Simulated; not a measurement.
# As2Ru: from the listed structure to its properties

The task, for As2Ru: find the equilibrium cell, compute bands, density of states and charges and locate the band edges and the effective masses.

Program: an electronic-structure code. Level of theory: DFT r2SCAN, scalar-relativistic, plane waves, PAW. These are calculated values, not measurements.

## Step 1: The structure to begin with

Symmetry: Pnnm, No. 58, orthorhombic system. Conventional cell: a = 5.428 Å, b = 6.183 Å, c = 2.969 Å, α = 90.00°, β = 90.00°, γ = 90.00°. As (site symmetry m) is surrounded by 3 Ru at 2.45 to 2.47 Å and 1 As at 2.48 Å. Ru (site symmetry 2/m) has 6 As at 2.45 to 2.47 Å in its first shell of neighbours.

As a file:

```cif
data_structure
_symmetry_space_group_name_H-M 'Pnnm'
_symmetry_Int_Tables_number 58
_cell_length_a 5.4279
_cell_length_b 6.1834
_cell_length_c 2.9685
_cell_angle_alpha 90.000
_cell_angle_beta 90.000
_cell_angle_gamma 90.000
_cell_volume 99.63
loop_
_atom_site_label
_atom_site_type_symbol
_atom_site_symmetry_multiplicity
_atom_site_Wyckoff_symbol
_atom_site_fract_x
_atom_site_fract_y
_atom_site_fract_z
_atom_site_occupancy
As1 As 4 g 0.17000 0.36660 0.00000 1
Ru1 Ru 2 a 0.00000 0.00000 0.00000 1
```

The structure comes from the Crystallography Open Database.

## Step 2: Quick check of gap, pressure and forces

input.yaml reads:

```yaml
crystal:
  lattice:
    - [5.4279, 0.0, 0.0]
    - [0.0, 6.1834, 0.0]
    - [0.0, 0.0, 2.9685]
  atoms:
    - { symbol: As, position: [0.17, 0.3666, 0.0] }
    - { symbol: As, position: [0.83, 0.6334, 0.0] }
    - { symbol: As, position: [0.67, 0.1334, 0.5] }
    - { symbol: As, position: [0.33, 0.8666, 0.5] }
    - { symbol: Ru, position: [0.0, 0.0, 0.0] }
    - { symbol: Ru, position: [0.5, 0.5, 0.5] }
basis:
  ecutwfc: 500
kpoints:
  mp_grid: { grid: [4, 4, 6] }
hamiltonian:
  xc: r2scan
scf:
  occupations: { method: gaussian, width: 0.1 }
output:
  forces: true
  stress: true
  eigenvalues: true
```

On the command line:

```
> dft run input.yaml --threads 1 --pin off --max-ram 2560MiB --backend cpu --events-out ev --progress --plain --runs-dir out
```

What it wrote (excerpt; [...] marks lines left out):

```text
[...]
SCF converged after 7 iterations
Free energy (F): -31242.417772 eV
[...]
E sigma→0 (E₀):  -31242.417772 eV
Fermi energy:    15.433407 eV
[...]
--- Forces (eV/Å), atoms counted from 1 ---
  atom   1  As     0.02666557    -0.00792473     0.00000000
  atom   2  As    -0.02666557     0.00792473     0.00000000
  atom   3  As     0.02666557     0.00792473     0.00000000
  atom   4  As    -0.02666557    -0.00792473     0.00000000
  atom   5  Ru     0.00000000     0.00000000     0.00000000
  atom   6  Ru     0.00000000     0.00000000     0.00000000
[...]
--- Stress (GPa, compression-positive) ---
        1.972191       0.000000       0.000000
        0.000000       1.830629       0.000000
        0.000000       0.000000       3.322146
  P = ⅓ Tr σ = 2.3750 GPa (23.750 kbar)
--- Band table (eV; the first three rows and the last of 36) ---
[...]
```

It took 22 s on 1 thread of Arm Neoverse V2, shared host; peak memory 0.66 GiB.

From the probe: pressure 2.4 GPa, largest force 0.03 eV/Å, gap on this mesh 0.76 eV. The gap decides the next run's mesh: 6×6×10 points and a smearing of 0.02 eV.

(Part 1 of 3 ends here.)
